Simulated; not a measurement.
# NaTa4F: what a guessed cell relaxes into, part 2 of 4

Aim: relax a trial structure of NaTa4F and see where it ends.

DFT PBE, scalar-relativistic, plane waves, PAW. Earlier steps stand in the parts before.

## (4) Rough relaxation on the coarse mesh

input.yaml

```yaml
crystal:
  lattice:
    - [0.0, 3.74739222, 3.74739222]
    - [3.74739222, 0.0, 3.74739222]
    - [3.74739222, 3.74739222, 0.0]
  atoms:
    - { symbol: Na, position: [0.25, 0.25, 0.25] }
    - { symbol: Ta, position: [0.62487395, 0.12537816, 0.62487395] }
    - { symbol: Ta, position: [0.62487395, 0.62487395, 0.12537816] }
    - { symbol: Ta, position: [0.62487395, 0.62487395, 0.62487395] }
    - { symbol: Ta, position: [0.12537816, 0.62487395, 0.62487395] }
    - { symbol: F, position: [0.0, 0.0, 0.0] }
basis:
  ecutwfc: 420
kpoints:
  mp_grid: { grid: [4, 4, 4] }
hamiltonian:
  xc: pbe
scf:
  occupations: { method: gaussian, width: 0.1 }
  lower_state_search: "off"
output:
  forces: true
  stress: true
  eigenvalues: true
relax:
  adjacent_minimum: "off"
  f_tol: 0.04
  max_steps: 70
  cell: { stress_tol: 0.4 }
```

Started as:

```console
$ dft run input.yaml --threads 1 --pin off --max-ram 2560MiB --backend cpu --events-out ev --progress --plain --runs-dir out
```

What it wrote:

```text
Warning: RAYON_NUM_THREADS=1 ignored (pool sized by the plan → 1); use --threads N
Engine: dft, aarch64-unknown-linux-gnu
Pseudopotentials: kind: paw
Pseudopotential: Na, paw, valence charge 9, recommended cutoff 420 eV (normal), Na.paw
Pseudopotential: Ta, paw, valence charge 13, recommended cutoff 420 eV (normal), Ta.paw
Pseudopotential: F, paw, valence charge 7, recommended cutoff 420 eV (normal), F.paw
Functional definition: PBE
  parameter kappa = 0.804
  parameter beta = 0.06672455060314922
  exchange = pbe_x(kappa = kappa, mu = beta*pi^2/3)
  correlation = pbe_c(beta = beta)
Crystal: 6 atoms, lattice volume = 105.249 Å³
Basis set: ecut = 420 eV, 2085 PW (Γ), exchange–correlation on 72×72×72 points (8 copies of the dense FFT grid, shifted against one another)
Bands: 41, of which v1, the nominal top of the filled ones, is band 34 counted from 1 (33 counted from 0)
Symmetry: 24 space group operations
Space group: F-43m (ITA 216), of the structure as read, at distance tolerance 4.7e-5 Å
k-points: 8 of 64 (time reversal used)
Non-local potential: Na, projectors of the file, l = 0: 3, l = 1: 2, l = 2: 1
Non-local potential: Ta, projectors of the file, l = 0: 3, l = 1: 2, l = 2: 2, l = 3: 1
Non-local potential: F, projectors of the file, l = 0: 2, l = 1: 2, l = 2: 1
PAW form: soft (Blöchl's): semilocal exchange-correlation on the pseudo side does not see the compensation charge
PAW one-centre angular grid: Na, 110 points (default); XC on 64 Gauss nodes
PAW one-centre angular grid: Ta, 590 points (default); XC on 64 Gauss nodes
PAW one-centre angular grid: F, 110 points (default); XC on 64 Gauss nodes
Initial density: superposition of atomic densities (neutral atoms: chi_scale 0, normalization atom), corrected by the library's trained network
Initial wavefunctions: pseudopotential atomic-orbital guess
Functional: x = pbe(κ = 0.804, μ = 0.2195149727645171), c = pbe(β = 0.06672455060314922)
SCF iter   1: F=—  HF=-42014.681500 eV  |F-HF|=—  |Δ(HF+E_count)|=         —  Δρ=2.24e-2  dr2=6.54e-1  ethr=1.77e-3  ⟨swp⟩=5.9  Hψ=1298  notcnv=0
preconditioner: auto → Resta (q_TF=auto, 2.537 Å⁻¹)  ε∞=21.5  [insulator: Δε(μ)=0.124 eV  Ē_g=4.078 eV  σ=0.100 eV  W_gap=0.61  n_scr=26 (ndim 8)  ℏωp=18.5 eV  f_vac=0.000  D(μ)=2.62/eV (n_scr^D=14)  ε∞_Penn≈21.5]
SCF iter   2: F=—  HF=-42014.615247 eV  |F-HF|=—  |Δ(HF+E_count)|=   6.63e-2  Δρ=9.20e-3  dr2=1.62e-1  ethr=9.61e-4  ⟨swp⟩=2.0  Hψ=425  notcnv=0  defer=2
preconditioner: auto → Kerker (q_TF=auto, 2.537 Å⁻¹)  [metal: Δε(μ)=0.090 eV  Ē_g=4.122 eV  σ=0.100 eV  W_gap=0.46  n_scr=26 (ndim 8)  ℏωp=18.5 eV  f_vac=0.000  D(μ)=2.48/eV (n_scr^D=14)]
SCF iter   3: F=—  HF=-42014.588620 eV  |F-HF|=—  |Δ(HF+E_count)|=   2.66e-2  Δρ=2.40e-3  dr2=1.63e-2  ethr=2.38e-4  ⟨swp⟩=1.2  Hψ=333  notcnv=0  defer=2
SCF iter   4: F=—  HF=-42014.584750 eV  |F-HF|=—  |Δ(HF+E_count)|=   3.87e-3  Δρ=7.25e-4  dr2=7.26e-4  ethr=2.40e-5  ⟨swp⟩=1.8  Hψ=409  notcnv=0  defer=5
SCF iter   5: F=—  HF=-42014.584606 eV  |F-HF|=—  |Δ(HF+E_count)|=   1.44e-4  Δρ=1.57e-4  dr2=2.80e-5  ethr=1.07e-6  ⟨swp⟩=2.0  Hψ=452  notcnv=0  defer=5
SCF iter   6: F=—  HF=-42014.584635 eV  |F-HF|=—  |Δ(HF+E_count)|=   2.84e-5  Δρ=5.22e-5  dr2=3.72e-6  ethr=4.11e-8  ⟨swp⟩=2.0  Hψ=560  notcnv=0  defer=5
SCF iter   7: F=—  HF=-42014.584634 eV  |F-HF|=—  |Δ(HF+E_count)|=   7.97e-7  Δρ=2.10e-5  dr2=8.20e-7  ethr=5.47e-9  ⟨swp⟩=2.0  Hψ=503  notcnv=0  defer=5
SCF iter   8: F=-42014.584634 eV  HF=-42014.584634 eV  |F-HF|=2.98e-8  |Δ(HF+E_count)|=   3.41e-7  Δρ=7.54e-6  dr2=6.94e-8  ethr=1.47e-10  ⟨swp⟩=8.0  Hψ=1475  notcnv=0
SCF 1 converged in 8 iterations: F = -42014.584634 eV  dr2 = 6.94e-8
relax step   1: F+E_penalty+E_count = -42014.58463367 eV  Δ(F+E_penalty+E_count) = +0.000e0 eV  max|allowed force component| = 6.100e-1 eV/Å  Δτ_max = 0.0000 Å  P = +20.347 GPa  Ω = 105.249 Å³  (8 SCF iters, dr2 threshold 1.00e-7 eV, accepted)
Crystal: 6 atoms, lattice volume = 121.402 Å³
Basis set: ecut = 420 eV, 2421 PW (Γ), exchange–correlation on 72×72×72 points (8 copies of the dense FFT grid, shifted against one another)
Initial density: handed on by an earlier stage of this run
Initial wavefunctions: those handed on with the density
SCF iter   1: F=—  HF=-42016.553729 eV  |F-HF|=—  |Δ(HF+E_count)|=         —  Δρ=4.14e-2  dr2=3.58e0  ethr=3.10e-3  ⟨swp⟩=10.6  Hψ=1430  notcnv=0
preconditioner: auto → Kerker (q_TF=auto, 2.477 Å⁻¹)  [metal: Δε(μ)=0.091 eV  Ē_g=4.093 eV  σ=0.100 eV  W_gap=0.43  n_scr=26 (ndim 8)  ℏωp=17.2 eV  f_vac=0.000  D(μ)=5.01/eV (n_scr^D=50)]
SCF iter   2: F=—  HF=-42015.875579 eV  |F-HF|=—  |Δ(HF+E_count)|=   6.78e-1  Δρ=2.00e-2  dr2=5.48e-1  ethr=3.10e-3  ⟨swp⟩=2.5  Hψ=553  notcnv=0  defer=4
SCF iter   3: F=—  HF=-42015.755615 eV  |F-HF|=—  |Δ(HF+E_count)|=   1.20e-1  Δρ=9.10e-3  dr2=2.69e-1  ethr=8.06e-4  ⟨swp⟩=2.0  Hψ=518  notcnv=0  defer=10
SCF iter   4: F=—  HF=-42015.665303 eV  |F-HF|=—  |Δ(HF+E_count)|=   9.03e-2  Δρ=4.76e-3  dr2=2.30e-2  ethr=3.96e-4  ⟨swp⟩=2.5  Hψ=467  notcnv=0  defer=10
SCF iter   5: F=—  HF=-42015.666564 eV  |F-HF|=—  |Δ(HF+E_count)|=   1.26e-3  Δρ=3.08e-3  dr2=1.48e-2  ethr=3.38e-5  ⟨swp⟩=2.0  Hψ=513  notcnv=0  defer=7
SCF iter   6: F=—  HF=-42015.664597 eV  |F-HF|=—  |Δ(HF+E_count)|=   1.97e-3  Δρ=9.08e-4  dr2=1.23e-3  ethr=2.18e-5  ⟨swp⟩=1.9  Hψ=353  notcnv=0  defer=7
SCF iter   7: F=—  HF=-42015.664391 eV  |F-HF|=—  |Δ(HF+E_count)|=   2.06e-4  Δρ=2.15e-4  dr2=5.99e-5  ethr=1.80e-6  ⟨swp⟩=1.9  Hψ=353  notcnv=0  defer=7
SCF iter   8: F=—  HF=-42015.664395 eV  |F-HF|=—  |Δ(HF+E_count)|=   4.19e-6  Δρ=4.74e-5  dr2=3.60e-6  ethr=8.81e-8  ⟨swp⟩=2.0  Hψ=414  notcnv=0  defer=7
SCF iter   9: F=—  HF=-42015.664395 eV  |F-HF|=—  |Δ(HF+E_count)|=   7.12e-7  Δρ=2.91e-5  dr2=8.98e-7  ethr=8.82e-10  ⟨swp⟩=9.8  Hψ=1406  notcnv=0
SCF iter  10: F=-42015.664395 eV  HF=-42015.664395 eV  |F-HF|=2.95e-9  |Δ(HF+E_count)|=   1.97e-7  Δρ=4.74e-6  dr2=1.99e-8  ethr=8.82e-10  ⟨swp⟩=4.0  Hψ=974  notcnv=0
SCF 2 converged in 10 iterations: F = -42015.664395 eV  dr2 = 1.99e-8
relax step   2: F+E_penalty+E_count = -42015.66439452 eV  Δ(F+E_penalty+E_count) = -1.080e0 eV  max|allowed force component| = 4.778e-2 eV/Å  Δτ_max = 0.0373 Å  P = +1.886 GPa  Ω = 121.402 Å³  energy of the carried Pulay correction = -1.515e-2 eV  (10 SCF iters, dr2 threshold 6.00e-7 eV, accepted)
Crystal: 6 atoms, lattice volume = 123.315 Å³
iter 1 solved again at ethr=8.53e-5 eV; its pass at ethr=3.10e-3 eV (dr2=5.80e-2 eV) is discarded
SCF iter   1: F=—  HF=-42015.687591 eV  |F-HF|=—  |Δ(HF+E_count)|=         —  Δρ=5.46e-3  dr2=5.82e-2  ethr=8.53e-5  ⟨swp⟩=1.2  Hψ=1453  notcnv=0
preconditioner: auto → Kerker (q_TF=auto, 2.471 Å⁻¹)  [metal: Δε(μ)=0.099 eV  Ē_g=3.646 eV  σ=0.100 eV  W_gap=0.49  n_scr=26 (ndim 8)  ℏωp=17.1 eV  f_vac=0.000  D(μ)=4.01/eV (n_scr^D=26)]
SCF iter   2: F=—  HF=-42015.680751 eV  |F-HF|=—  |Δ(HF+E_count)|=   6.84e-3  Δρ=2.20e-3  dr2=1.63e-2  ethr=8.53e-5  ⟨swp⟩=1.1  Hψ=329  notcnv=0
SCF iter   3: F=—  HF=-42015.677479 eV  |F-HF|=—  |Δ(HF+E_count)|=   3.27e-3  Δρ=5.99e-4  dr2=1.76e-3  ethr=2.39e-5  ⟨swp⟩=1.2  Hψ=331  notcnv=0
SCF iter   4: F=—  HF=-42015.677012 eV  |F-HF|=—  |Δ(HF+E_count)|=   4.68e-4  Δρ=2.32e-4  dr2=9.39e-5  ethr=2.59e-6  ⟨swp⟩=2.0  Hψ=379  notcnv=0
SCF iter   5: F=—  HF=-42015.677029 eV  |F-HF|=—  |Δ(HF+E_count)|=   1.71e-5  Δρ=4.20e-5  dr2=2.97e-6  ethr=1.38e-7  ⟨swp⟩=2.0  Hψ=469  notcnv=0
SCF iter   6: F=-42015.677029 eV  HF=-42015.677030 eV  |F-HF|=2.74e-7  |Δ(HF+E_count)|=   7.51e-7  Δρ=1.92e-5  dr2=4.71e-7  ethr=8.82e-10  ⟨swp⟩=7.1  Hψ=1385  notcnv=0
SCF 3 converged in 6 iterations: F = -42015.677029 eV  dr2 = 4.71e-7
relax step   3: F+E_penalty+E_count = -42015.67702928 eV  Δ(F+E_penalty+E_count) = -1.263e-2 eV  max|allowed force component| = 2.413e-2 eV/Å  Δτ_max = 0.0039 Å  P = +0.358 GPa  Ω = 123.315 Å³  energy of the carried Pulay correction = -1.681e-2 eV  (6 SCF iters, dr2 threshold 6.00e-7 eV, accepted)
Basis set: ecut = 420 eV, 2421 PW (Γ), exchange–correlation on 80×80×80 points (8 copies of the dense FFT grid, shifted against one another)
Initial wavefunctions: pseudopotential atomic-orbital guess (no wavefunctions were taken with the density)
iter 1 solved again at ethr=6.46e-7 eV; its pass at ethr=3.10e-3 eV (dr2=4.39e-4 eV) is discarded
SCF iter   1: F=—  HF=-42015.714991 eV  |F-HF|=—  |Δ(HF+E_count)|=         —  Δρ=1.44e-3  dr2=4.19e-4  ethr=6.46e-7  ⟨swp⟩=2.9  Hψ=1988  notcnv=0
preconditioner: auto → Kerker (q_TF=auto, 2.471 Å⁻¹)  [metal: Δε(μ)=0.093 eV  Ē_g=3.607 eV  σ=0.100 eV  W_gap=0.46  n_scr=26 (ndim 8)  ℏωp=17.1 eV  f_vac=0.000  D(μ)=4.04/eV (n_scr^D=26)]
SCF iter   2: F=—  HF=-42015.717103 eV  |F-HF|=—  |Δ(HF+E_count)|=   2.11e-3  Δρ=6.28e-4  dr2=5.10e-5  ethr=6.16e-7  ⟨swp⟩=2.0  Hψ=418  notcnv=0
SCF iter   3: F=—  HF=-42015.717850 eV  |F-HF|=—  |Δ(HF+E_count)|=   7.47e-4  Δρ=1.32e-4  dr2=5.97e-6  ethr=7.50e-8  ⟨swp⟩=2.0  Hψ=423  notcnv=0
SCF iter   4: F=—  HF=-42015.717883 eV  |F-HF|=—  |Δ(HF+E_count)|=   3.27e-5  Δρ=6.24e-6  dr2=5.97e-8  ethr=8.78e-9  ⟨swp⟩=2.0  Hψ=389  notcnv=0
SCF iter   5: F=—  HF=-42015.717882 eV  |F-HF|=—  |Δ(HF+E_count)|=   7.31e-9  Δρ=1.77e-6  dr2=5.28e-9  ethr=8.79e-11  ⟨swp⟩=2.0  Hψ=462  notcnv=0
SCF iter   6: F=-42015.717882 eV  HF=-42015.717882 eV  |F-HF|=4.07e-10  |Δ(HF+E_count)|=  2.18e-11  Δρ=7.71e-7  dr2=7.94e-10  ethr=5.65e-12  ⟨swp⟩=4.4  Hψ=1067  notcnv=0
SCF 4 converged in 6 iterations: F = -42015.717882 eV  dr2 = 7.94e-10
relax step   4: F+E_penalty+E_count = -42015.71788249 eV  Δ(F+E_penalty+E_count) = -4.085e-2 eV  max|allowed force component| = 2.450e-2 eV/Å  Δτ_max = 0.0000 Å  P = +0.848 GPa  Ω = 123.315 Å³  stress off target by 8.48e-1 GPa  SCF on the basis re-selected at this cell (its energy is not comparable with the rows above)  (6 SCF iters)
basis re-selected at this cell: Δ(F+E_penalty+E_count) = -4.085e-2 eV, ΔP = +0.490 GPa vs the last step (what re-selecting the basis moved, of the pressure what is left beyond the Pulay correction that the steps carried, after the strain that the cell walked since its last selection, with what the two solves' SCF thresholds leave and, on support functions, any second-order correction that the steps lacked; it is no measure of the basis error at this ecutwfc). The dense FFT grid was sized anew with the basis: this SCF ran on 40×40×40 points, the steps before it on 36×36×36, so part of this shift can come from that change (see relax.cell in the input reference). This SCF's stress stands 8.48e-1 GPa from its target on what of the cell is left free (relax.cell.stress_tol is 4.00e-1 GPa) and its largest allowed force component is 2.45e-2 eV/Å (relax.f_tol is 4.00e-2 eV/Å): not within both, so this SCF does not close the relaxation
Crystal: 6 atoms, lattice volume = 124.426 Å³
iter 1 solved again at ethr=2.83e-5 eV; its pass at ethr=3.10e-3 eV (dr2=1.93e-2 eV) is discarded
SCF iter   1: F=—  HF=-42015.723822 eV  |F-HF|=—  |Δ(HF+E_count)|=         —  Δρ=3.19e-3  dr2=1.97e-2  ethr=2.83e-5  ⟨swp⟩=1.1  Hψ=1180  notcnv=0
preconditioner: auto → Kerker (q_TF=auto, 2.467 Å⁻¹)  [metal: Δε(μ)=0.089 eV  Ē_g=3.599 eV  σ=0.100 eV  W_gap=0.45  n_scr=26 (ndim 8)  ℏωp=17.0 eV  f_vac=0.000  D(μ)=4.13/eV (n_scr^D=26)]
SCF iter   2: F=—  HF=-42015.721558 eV  |F-HF|=—  |Δ(HF+E_count)|=   2.26e-3  Δρ=1.29e-3  dr2=5.46e-3  ethr=2.83e-5  ⟨swp⟩=1.1  Hψ=329  notcnv=0
SCF iter   3: F=—  HF=-42015.720483 eV  |F-HF|=—  |Δ(HF+E_count)|=   1.08e-3  Δρ=3.47e-4  dr2=5.99e-4  ethr=8.03e-6  ⟨swp⟩=1.2  Hψ=331  notcnv=0
SCF iter   4: F=—  HF=-42015.720339 eV  |F-HF|=—  |Δ(HF+E_count)|=   1.45e-4  Δρ=1.28e-4  dr2=3.10e-5  ethr=8.82e-7  ⟨swp⟩=2.0  Hψ=381  notcnv=0
SCF iter   5: F=—  HF=-42015.720338 eV  |F-HF|=—  |Δ(HF+E_count)|=   7.14e-8  Δρ=2.25e-5  dr2=8.92e-7  ethr=4.55e-8  ⟨swp⟩=2.0  Hψ=431  notcnv=0
SCF iter   6: F=-42015.720339 eV  HF=-42015.720339 eV  |F-HF|=8.05e-8  |Δ(HF+E_count)|=   2.23e-7  Δρ=1.01e-5  dr2=1.58e-7  ethr=8.82e-10  ⟨swp⟩=6.0  Hψ=1248  notcnv=0
SCF 5 converged in 6 iterations: F = -42015.720339 eV  dr2 = 1.58e-7
relax step   5: F+E_penalty+E_count = -42015.72033857 eV  Δ(F+E_penalty+E_count) = -2.456e-3 eV  max|allowed force component| = 8.883e-3 eV/Å  Δτ_max = 0.0026 Å  P = +0.054 GPa  Ω = 124.426 Å³  energy of the carried Pulay correction = -9.639e-4 eV  (6 SCF iters, dr2 threshold 6.00e-7 eV, accepted)
iter 1 solved again at ethr=2.28e-8 eV; its pass at ethr=3.10e-3 eV (dr2=1.55e-5 eV) is discarded
SCF iter   1: F=—  HF=-42015.720782 eV  |F-HF|=—  |Δ(HF+E_count)|=         —  Δρ=2.40e-4  dr2=2.14e-6  ethr=2.28e-8  ⟨swp⟩=4.0  Hψ=2306  notcnv=0
preconditioner: auto → Kerker (q_TF=auto, 2.467 Å⁻¹)  [metal: Δε(μ)=0.086 eV  Ē_g=3.577 eV  σ=0.100 eV  W_gap=0.43  n_scr=26 (ndim 8)  ℏωp=17.0 eV  f_vac=0.000  D(μ)=4.14/eV (n_scr^D=26)]
SCF iter   2: F=—  HF=-42015.721219 eV  |F-HF|=—  |Δ(HF+E_count)|=   4.37e-4  Δρ=1.21e-4  dr2=5.36e-7  ethr=3.14e-9  ⟨swp⟩=2.0  Hψ=426  notcnv=0
SCF iter   3: F=—  HF=-42015.721364 eV  |F-HF|=—  |Δ(HF+E_count)|=   1.45e-4  Δρ=8.92e-6  dr2=2.23e-8  ethr=7.88e-10  ⟨swp⟩=2.0  Hψ=464  notcnv=0
SCF iter   4: F=—  HF=-42015.721365 eV  |F-HF|=—  |Δ(HF+E_count)|=   6.51e-7  Δρ=1.86e-6  dr2=6.08e-9  ethr=3.28e-11  ⟨swp⟩=2.0  Hψ=417  notcnv=0
iter 5 did not close the SCF: its close was put off for the readings that it lacked (scf_convergence_deferred on its scf_iter line)
SCF iter   5: F=-42015.721365 eV  HF=-42015.721365 eV  |F-HF|=1.46e-10  |Δ(HF+E_count)|=   1.19e-8  Δρ=3.26e-7  dr2=2.73e-10  ethr=8.93e-12  ⟨swp⟩=2.0  Hψ=464  notcnv=0
SCF iter   6: F=-42015.721365 eV  HF=-42015.721365 eV  |F-HF|=7.28e-11  |Δ(HF+E_count)|=  1.46e-11  Δρ=1.75e-7  dr2=4.85e-11  ethr=1.00e-12  ⟨swp⟩=2.2  Hψ=927  notcnv=0
SCF 6 converged in 6 iterations: F = -42015.721365 eV  dr2 = 4.85e-11
relax step   6: F+E_penalty+E_count = -42015.72136479 eV  Δ(F+E_penalty+E_count) = -1.026e-3 eV  max|allowed force component| = 8.910e-3 eV/Å  Δτ_max = 0.0000 Å  P = +0.058 GPa  Ω = 124.426 Å³  stress off target by 5.77e-2 GPa  SCF on the basis re-selected at this cell (its energy is not comparable with the rows above)  (6 SCF iters)
basis re-selected at this cell: Δ(F+E_penalty+E_count) = -1.026e-3 eV, ΔP = +0.003 GPa vs the last step (what re-selecting the basis moved, of the pressure what is left beyond the Pulay correction that the steps carried, after the strain that the cell walked since its last selection, with what the two solves' SCF thresholds leave and, on support functions, any second-order correction that the steps lacked; it is no measure of the basis error at this ecutwfc). This SCF's stress stands 5.77e-2 GPa from its target on what of the cell is left free (relax.cell.stress_tol is 4.00e-1 GPa) and its largest allowed force component is 8.91e-3 eV/Å (relax.f_tol is 4.00e-2 eV/Å): within both
SCF converged after 6 iterations
Free energy (F): -42015.721365 eV
Harris-Foulkes:  -42015.721365 eV  (|F-HF|=7.28e-11)
Internal energy: -42015.700648 eV  (E = F + TS)
E sigma→0 (E₀):  -42015.711006 eV
Entropy (-TS):   -0.020717 eV (-3.453 meV/atom)
Fermi energy:    11.104250 eV
--- Per-component energies (eV) ---
  E_band       = -939.666868
  E_kinetic    = 1780.490134
  E_local      = -5023.281373  (includes V_loc(G=0)·N_el)
  E_nonlocal   = 252.138393
  E_hartree    = 1781.712745
  E_xc         = -985.142887
  E_vxc        = -958.632212  (∫ρ·V_xc dr)
  E_paw        = -34048.079823  (= ΣΔE_a)
  E_vpaw       = -553.809887  (= ΣTr[D̂ρ^β])
  E_aug_tail   = 0.002599  (compensation charges beyond the density's cutoff)
  E_ewald      = -5773.540436
  E_smearing   = -0.020717  (= −TS)
  E_closure    = 0.000000  (closes the sum)
  Σ components = -42015.721365   (vs F -42015.721365, Δ=0.00e0)
--- Forces (eV/Å), atoms counted from 1 ---
  atom   1  Na    -0.00000000     0.00000000    -0.00000000
  atom   2  Ta     0.00890998    -0.00890998     0.00890998
  atom   3  Ta     0.00890998     0.00890998    -0.00890998
  atom   4  Ta    -0.00890998    -0.00890998    -0.00890998
  atom   5  Ta    -0.00890998     0.00890998     0.00890998
  atom   6  F      0.00000000    -0.00000000    -0.00000000
  max |Σ_I F_I| component: 3.47e-17 eV/Å
--- Stress (GPa, compression-positive) ---
        0.057711       0.000000       0.000000
        0.000000       0.057711      -0.000000
        0.000000      -0.000000       0.057711
  P = ⅓ Tr σ = 0.0577 GPa (0.577 kbar)
--- Band table (eV; the first three rows and the last of 8) ---
  k-point 0: bands = ["-56.4947", "-56.3574", "-56.3574", "-56.3574", "-39.5240", "-23.8687", "-23.3558", "-23.3558", "-23.3558", "-23.1974", "-23.1974", "-22.6661", "-22.6661", "-22.6661", "-22.3011", "-22.3011", "-22.3011", "-11.4652", "-11.4652", "-11.4652", "-10.7071", "4.6393", "7.2330", "7.2330", "7.2330", "7.6769", "8.1962", "8.1962", "8.1962", "9.8725", "9.8725", "10.1203", "10.1203", "10.1203", "14.2381", "14.2381", "14.2381", "14.3441", "14.5369", "14.5369", "14.5369"]
  k-point 1: bands = ["-56.4822", "-56.3702", "-56.3574", "-56.3574", "-39.5241", "-23.7537", "-23.3099", "-23.3099", "-23.3082", "-23.1581", "-23.1581", "-22.7390", "-22.7390", "-22.6661", "-22.4935", "-22.3231", "-22.3231", "-11.4661", "-11.4651", "-11.4651", "-10.7052", "5.1402", "7.1696", "7.2911", "7.2911", "8.1702", "8.5695", "8.5722", "8.5722", "9.8714", "10.0683", "10.0683", "10.4948", "10.4948", "12.6296", "12.7632", "12.9732", "12.9732", "13.6131", "13.6131", "14.4470"]
  k-point 2: bands = ["-56.4659", "-56.3868", "-56.3574", "-56.3574", "-39.5241", "-23.6398", "-23.2805", "-23.2805", "-23.1493", "-23.0400", "-23.0400", "-22.8781", "-22.8781", "-22.7958", "-22.6660", "-22.3409", "-22.3409", "-11.4670", "-11.4649", "-11.4649", "-10.7034", "5.6759", "7.3505", "7.3505", "7.3707", "8.7137", "8.9537", "8.9537", "9.2735", "9.6331", "10.5026", "10.5026", "10.9955", "11.2541", "11.6581", "11.6581", "11.8451", "11.8451", "12.0195", "12.0195", "14.3612"]
  k-point 7: bands = ["-56.4491", "-56.4037", "-56.3574", "-56.3574", "-39.5241", "-23.4293", "-23.2936", "-23.2274", "-23.1871", "-23.0724", "-23.0418", "-22.8983", "-22.8670", "-22.7665", "-22.7379", "-22.4228", "-22.4182", "-11.4660", "-11.4659", "-11.4652", "-10.7023", "6.7083", "6.9242", "7.2010", "7.9471", "8.2295", "9.1913", "9.6561", "9.9168", "10.0185", "10.0696", "10.5847", "10.6462", "10.9804", "11.0842", "11.3873", "11.6199", "11.9517", "12.3399", "12.6154", "13.3319"]
--- Relaxed structure (4 steps of the walk, 4 accepted, 2 SCFs on fresh bases) ---
  F+E_penalty+E_count = -42015.72136479 eV   max|allowed force component| = 8.910e-3 eV/Å   (the final SCF, on the basis selected at the relaxed cell)
  cell:  # Å, volume = 124.4259 Å³
    - [-1.343904373676212e-33, 3.962418113502305, 3.962418113502305]
    - [3.962418113502305, -2.076364103404953e-33, 3.962418113502305]
    - [3.962418113502305, 3.962418113502305, -2.2547021245562987e-33]
  atoms:
    - { symbol: Na, position: [0.25, 0.25, 0.25] }
    - { symbol: Ta, position: [0.6215045518216714, 0.13548634453498587, 0.6215045518216713] }
    - { symbol: Ta, position: [0.6215045518216714, 0.6215045518216714, 0.13548634453498587] }
    - { symbol: Ta, position: [0.6215045518216714, 0.6215045518216714, 0.6215045518216714] }
    - { symbol: Ta, position: [0.13548634453498587, 0.6215045518216714, 0.6215045518216713] }
    - { symbol: F, position: [4.677368712114411e-19, 1.7841509520436474e-19, -1.784150952043636e-19] }
```

Wall time 19 s (1 thread of Arm Neoverse V2, shared host); peak memory 0.35 GiB.

Relaxation path:

```
step  E - E(step 1) (eV/cell)  largest force component (eV/Å)  pressure (GPa)  volume (Å³)
   1                   0.0000                          0.6100           20.35       105.25
   2                  -1.0798                          0.0478            1.89       121.40
   3                  -1.0924                          0.0241            0.36       123.31
   4                  -1.1332                          0.0245            0.85       123.31
   5                  -1.1357                          0.0089            0.05       124.43
   6                  -1.1367                          0.0089            0.06       124.43
```

Step 1 is the start. Steps 4, 6 each repeat the geometry before them on a plane-wave basis chosen anew, so the energy can jump there without any move.

Lengths and angles in the start's conventional setting:

|  | before | after | change |
| --- | --- | --- | --- |
| a (Å) | 7.495 | 7.925 | +5.7 % |
| b (Å) | 7.495 | 7.925 | +5.7 % |
| c (Å) | 7.495 | 7.925 | +5.7 % |
| volume (Å³/atom) | 17.54 | 20.74 | +18.2 % |
| shortest distance (Å) | 2.647 | 2.724 | +2.9 % |
| space group (0.01 Å) | F-43m | F-43m | same |

The run keeps the 24 symmetry operations of the start, so it could not have lowered the symmetry.

(Part 2 of 4 ends here.)
